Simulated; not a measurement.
# Li2Pt: stress in a strained cell

Aim: deform Li2Pt (equal xx and yy strain of +2 %) and compute stress, forces and field gradients with LAPW, PAW and all-electron datasets made for the crystal.

Program: an electronic-structure code. Level of theory: DFT LDA, scalar-relativistic. These are calculated values, not measurements.

## Step 1: Starting point

The structure is hexagonal, space group P6/mmm (No. 191). The conventional cell has a = 4.186 Å, b = 4.186 Å, c = 2.661 Å, α = 90.00°, β = 90.00°, γ = 120.00°. Around Li (site symmetry -6m2) lie 5 Li at 2.42 to 2.66 Å and 6 Pt at 2.76 Å. Around Pt (site symmetry 6/mmm) lie 2 Pt at 2.66 Å and 12 Li at 2.76 Å.

Coordinates:

```cif
data_structure
_symmetry_space_group_name_H-M 'P6/mmm'
_symmetry_Int_Tables_number 191
_cell_length_a 4.1860
_cell_length_b 4.1860
_cell_length_c 2.6610
_cell_angle_alpha 90.000
_cell_angle_beta 90.000
_cell_angle_gamma 120.000
_cell_volume 40.38
loop_
_atom_site_label
_atom_site_type_symbol
_atom_site_symmetry_multiplicity
_atom_site_Wyckoff_symbol
_atom_site_fract_x
_atom_site_fract_y
_atom_site_fract_z
_atom_site_occupancy
Li1 Li 2 d 0.33333 0.66667 0.50000 1
Pt1 Pt 1 a 0.00000 0.00000 0.00000 1
```

The file gives the conventional cell by its symmetry; the runs use the cell typed in the input.

Atoms are numbered in the order of the input: Li1, Li2, Pt3.

## Step 2: After the deformation

Space group P6/mmm before, P6/mmm after.

## Step 3: Full-potential LAPW

The input, input.yaml:

```yaml
crystal:
  lattice:
    - [4.2697189663, 0.0, 0.0]
    - [-2.1348594832, 3.697685092, 0.0]
    - [0.0, 0.0, 2.661]
  atoms:
    - { symbol: Li, position: [0.3333333333, 0.6666666667, 0.5] }
    - { symbol: Li, position: [0.6666666667, 0.3333333333, 0.5] }
    - { symbol: Pt, position: [0.0, 0.0, 0.0] }
kpoints:
  mp_grid: { grid: [9, 9, 12] }
  band_path:
    path:
      - [0.0, 0.0, 0.0]
      - [0.5, 0.0, 0.0]
      - [0.3333333333, 0.3333333333, 0.0]
      - [0.0, 0.0, 0.0]
      - [0.0, 0.0, 0.5]
      - [0.5, 0.0, 0.5]
      - [0.3333333333, 0.3333333333, 0.5]
      - [0.0, 0.0, 0.5]
      - [0.5, 0.0, 0.5]
    npoints: 5
scf:
  occupations: { method: fermi_dirac, width: 0.03 }
hamiltonian:
  xc: lda
  pseudopotentials: { kind: all_electron, lapw: { basis_error: 0.001 } }
output:
  forces: true
  stress: true
  eigenvalues: true
```

Started as:

```bash
dft run input.yaml --threads 1 --pin off --max-ram 4096MiB --backend cpu --events-out ev --progress --plain --runs-dir out
```

What it wrote (excerpt; [...] marks lines left out):

```text
LAPW: plane waves up to 8.840 Å⁻¹, error target 1.0e-3 eV per atom; small_component_spin mean_spin; Li in spheres of 1.233 Å, 3 of its electrons in bands, Dirac shells []; Pt in spheres of 1.330 Å, 42 of its electrons in bands, Dirac shells []
[...]
Pseudopotentials: kind: all_electron
Pseudopotential: Li, LAPW, valence charge 3, Koelling and Harmon's equation, gaussian nucleus
Pseudopotential: Pt, LAPW, valence charge 42, Koelling and Harmon's equation, gaussian nucleus
Functional definition: SPW92
[...]
Crystal: 3 atoms, lattice volume = 42.012 Å³
Basis set: ecut = 297.7330102256532 eV, 499 PW (Γ), exchange–correlation at level 2
Bands: 29, of which v1, the nominal top of the filled ones, is band 24 counted from 1 (23 counted from 0)
Symmetry: 24 space group operations
Space group: P6/mmm (ITA 191), of the structure as read, at distance tolerance 3.5e-5 Å
k-points: 84 of 972
[...]
SCF iter   1: F=—  HF=-501084.976747 eV  |F-HF|=—  |Δ(HF+E_count)|=         —  Δρ=4.39e-2  dr2=1.27e0  ethr=2.64e-3  ⟨swp⟩=2.0  Hψ=16007  notcnv=0
[...]
the basis was enlarged: its passes take 91.8 KiB over the memory plan, 1 of 1 planned eigensolver slots
[...]
SCF iter   9: F=-501084.260235 eV  HF=-501084.260235 eV  |F-HF|=4.83e-9  |Δ(HF+E_count)|=   5.38e-8  Δρ=1.96e-6  dr2=3.18e-9  ethr=2.90e-10  ⟨swp⟩=2.0  Hψ=6902  notcnv=0
[...]
NSCF: frozen V_eff on 41 k-points
SCF converged after 9 iterations
Free energy (F): -501084.260235 eV
[...]
E sigma→0 (E₀):  -501084.258409 eV
Entropy (-TS):   -0.003652 eV (-1.217 meV/atom)
Fermi energy:    11.216893 eV
[...]
--- Forces (eV/Å), atoms counted from 1 ---
  atom   1  Li     0.00000000     0.00000000    -0.00000000
  atom   2  Li    -0.00000000    -0.00000000     0.00000000
  atom   3  Pt     0.00000000    -0.00000000     0.00000000
[...]
--- Stress (GPa, compression-positive) ---
       -6.018196      -0.000000       0.000000
       -0.000000      -6.018196      -0.000000
        0.000000      -0.000000      -6.765084
  P = ⅓ Tr σ = -6.2672 GPa (-62.672 kbar)
--- Band table (eV; the first three rows and the last of 84) ---
[...]
```

It took 17 s on 1 thread of Intel Xeon 6975P-C (Granite Rapids), shared host; peak memory 0.51 GiB.

In short: pressure -6.27 GPa; no gap.

## Step 4: PAW with frozen cores

The input, input.yaml:

```yaml
crystal:
  lattice:
    - [4.2697189663, 0.0, 0.0]
    - [-2.1348594832, 3.697685092, 0.0]
    - [0.0, 0.0, 2.661]
  atoms:
    - { symbol: Li, position: [0.3333333333, 0.6666666667, 0.5] }
    - { symbol: Li, position: [0.6666666667, 0.3333333333, 0.5] }
    - { symbol: Pt, position: [0.0, 0.0, 0.0] }
kpoints:
  mp_grid: { grid: [9, 9, 12] }
scf:
  occupations: { method: fermi_dirac, width: 0.03 }
hamiltonian:
  xc: lda
  pseudopotentials: { kind: paw }
output:
  forces: true
  stress: true
  eigenvalues: true
  efg: { contact_densities: true }
```

Started as:

```bash
dft run input.yaml --threads 1 --pin off --max-ram 4096MiB --backend cpu --events-out ev --progress --plain --runs-dir out
```

What it wrote (excerpt; [...] marks lines left out):

```text
Pt: output.efg is read without spin–orbit coupling, which moves field gradients at and beside such atoms by some per cent and up to a factor of two; PAW files take it under magnetization.noncollinear and magnetization.spin_orbit
[...]
Pseudopotentials: kind: paw
Pseudopotential: Li, paw, valence charge 3, recommended cutoff 420 eV (normal)
Pseudopotential: Pt, paw, valence charge 18, recommended cutoff 420 eV (normal)
[... 1 set-up line as earlier in the session ...]
[...]
Crystal: 3 atoms, lattice volume = 42.012 Å³
Basis set: ecut = 420 eV, 819 PW (Γ)
Bands: 16, of which v1, the nominal top of the filled ones, is band 12 counted from 1 (11 counted from 0)
[... 2 set-up lines as earlier in the session ...]
k-points: 84 of 972
[...]
--- Stress (GPa, compression-positive) ---
       -6.043295      -0.000000      -0.000000
       -0.000000      -6.043295      -0.000000
       -0.000000      -0.000000      -6.764733
  P = ⅓ Tr σ = -6.2838 GPa (-62.838 kbar)
--- PAW observables at the nuclei: V_zz in 10²¹ V/m², potentials from the cell's mean, atoms counted from 1 ---
  atom   1  Li V_zz =    +0.068008   η = 0.0000   by run symmetry: allowed
            electrostatic potential = -171.376729 V   contact ρ = 91.602960 e/Å³
  atom   2  Li V_zz =    +0.068008   η = 0.0000   by run symmetry: allowed
            electrostatic potential = -171.376729 V   contact ρ = 91.602960 e/Å³
  atom   3  Pt V_zz =   -18.186399   η = 0.0000   by run symmetry: allowed
            electrostatic potential = -16112.628338 V   contact ρ = 12038753.632909 e/Å³
--- Band table (eV; the first three rows and the last of 84) ---
  k-point 0: bands = ["-88.4707", "-42.5414", "-42.5414", "-42.5002", "-35.4436", "-35.3461", "2.7755", "4.9961", "6.1164", "6.1164", "8.7342", "8.7342", "12.9150", "12.9150", "15.3939", "15.3939"]
[...]
```

It took 2.5 s on 1 thread of Intel Xeon 6975P-C (Granite Rapids), shared host; peak memory 0.44 GiB.

Read from it: pressure -6.28 GPa; no gap; Vzz Li1 0.07 (η = 0.00), Pt3 -18.19 (η = 0.00) (10²¹ V/m²).

## Step 5: All-electron PAW on datasets made for the crystal

input.yaml: that of step 4 with these lines changed.

```diff
@@ -15,3 +15,3 @@
   xc: lda
-  pseudopotentials: { kind: paw }
+  pseudopotentials: { kind: all_electron, datasets: crystal }
 output:
```

Started as:

```bash
dft run input.yaml --threads 1 --pin off --max-ram 4096MiB --backend cpu --events-out ev --progress --plain --runs-dir out
```

What it wrote (excerpt; [...] marks lines left out):

```text
[...]
Pt: output.efg is read without spin–orbit coupling, which moves field gradients at and beside such atoms by some per cent and up to a factor of two; PAW files take it under magnetization.noncollinear and magnetization.spin_orbit
[...]
[... 1 set-up line as earlier in the session ...]
Pseudopotential: Li, paw, valence charge 3, recommended cutoff 280 eV (normal), Koelling and Harmon's equation, gaussian nucleus
Pseudopotential: Pt, paw, valence charge 18, recommended cutoff 280 eV (normal), Koelling and Harmon's equation, gaussian nucleus
[... 1 set-up line as earlier in the session ...]
[...]
Crystal: 3 atoms, lattice volume = 42.012 Å³
Basis set: ecut = 280 eV, 445 PW (Γ)
Bands: 16, of which v1, the nominal top of the filled ones, is band 12 counted from 1 (11 counted from 0)
[... 2 set-up lines as earlier in the session ...]
[...]
--- Stress (GPa, compression-positive) ---
       -6.019074      -0.000000      -0.000000
       -0.000000      -6.019074      -0.000000
       -0.000000      -0.000000      -6.764533
  P = ⅓ Tr σ = -6.2676 GPa (-62.676 kbar)
--- PAW observables at the nuclei: V_zz in 10²¹ V/m², potentials from the cell's mean, atoms counted from 1 ---
  atom   1  Li V_zz =    +0.061378   η = 0.0000   by run symmetry: allowed
            electrostatic potential = -171.028109 V   contact ρ = 91.609630 e/Å³
  atom   2  Li V_zz =    +0.061378   η = 0.0000   by run symmetry: allowed
            electrostatic potential = -171.028109 V   contact ρ = 91.609630 e/Å³
  atom   3  Pt V_zz =   -18.715529   η = 0.0000   by run symmetry: allowed
            electrostatic potential = -16106.245444 V   contact ρ = 12031393.495495 e/Å³
--- Band table (eV; the first three rows and the last of 84) ---
  k-point 0: bands = ["-86.5783", "-40.6594", "-40.6594", "-40.6092", "-33.6050", "-33.5077", "4.6417", "6.8648", "7.9820", "7.9820", "10.6036", "10.6036", "14.7806", "14.7806", "17.2646"]
[...]
```

Wall time 7.5 s (1 thread of Intel Xeon 6975P-C (Granite Rapids), shared host); peak memory 0.59 GiB.

This run gives: pressure -6.27 GPa; no gap; Vzz Li1 0.06 (η = 0.00), Pt3 -18.72 (η = 0.00) (10²¹ V/m²).

## Step 6: Stress and forces compared

Stress (GPa, compression positive):

```tsv
method	xx	yy	zz	yz	xz	xy
LAPW	-6.02	-6.02	-6.77	0.00	0.00	0.00
PAW	-6.04	-6.04	-6.76	0.00	0.00	0.00
crystal datasets	-6.02	-6.02	-6.76	0.00	0.00	0.00
```

| method | pressure (GPa) | Vzz Li1 (10²¹ V/m²) | Vzz Pt3 (10²¹ V/m²) | SCF cycles, by the record's count |
| --- | --- | --- | --- | --- |
| LAPW | -6.27 | – | – | 9 |
| PAW | -6.28 | 0.07 | -18.19 | 6 |
| crystal datasets | -6.27 | 0.06 | -18.72 | 9 |

## Step 7: Summary of results

```
                                 quantity                                              value
                                 pressure  LAPW -6.27, PAW -6.28, crystal datasets -6.27 GPa
largest shear or deviatoric stress (LAPW)                                           0.50 GPa
```

**Reading.** The largest part of the stress beyond the pressure is 0.50 GPa in size, in the zz component; the atoms are carried along and not relaxed. No run of the undeformed cell stands beside it, so pressure and stress hold what the given cell had before the change, as far as its symmetry allows. PAW: stress within 0.03 GPa of LAPW. Crystal datasets: stress within 0.01 GPa of LAPW. Spin-orbit coupling is left out, though the cell holds Pt; in elements this heavy it can shift bands and gaps by tenths of an eV.
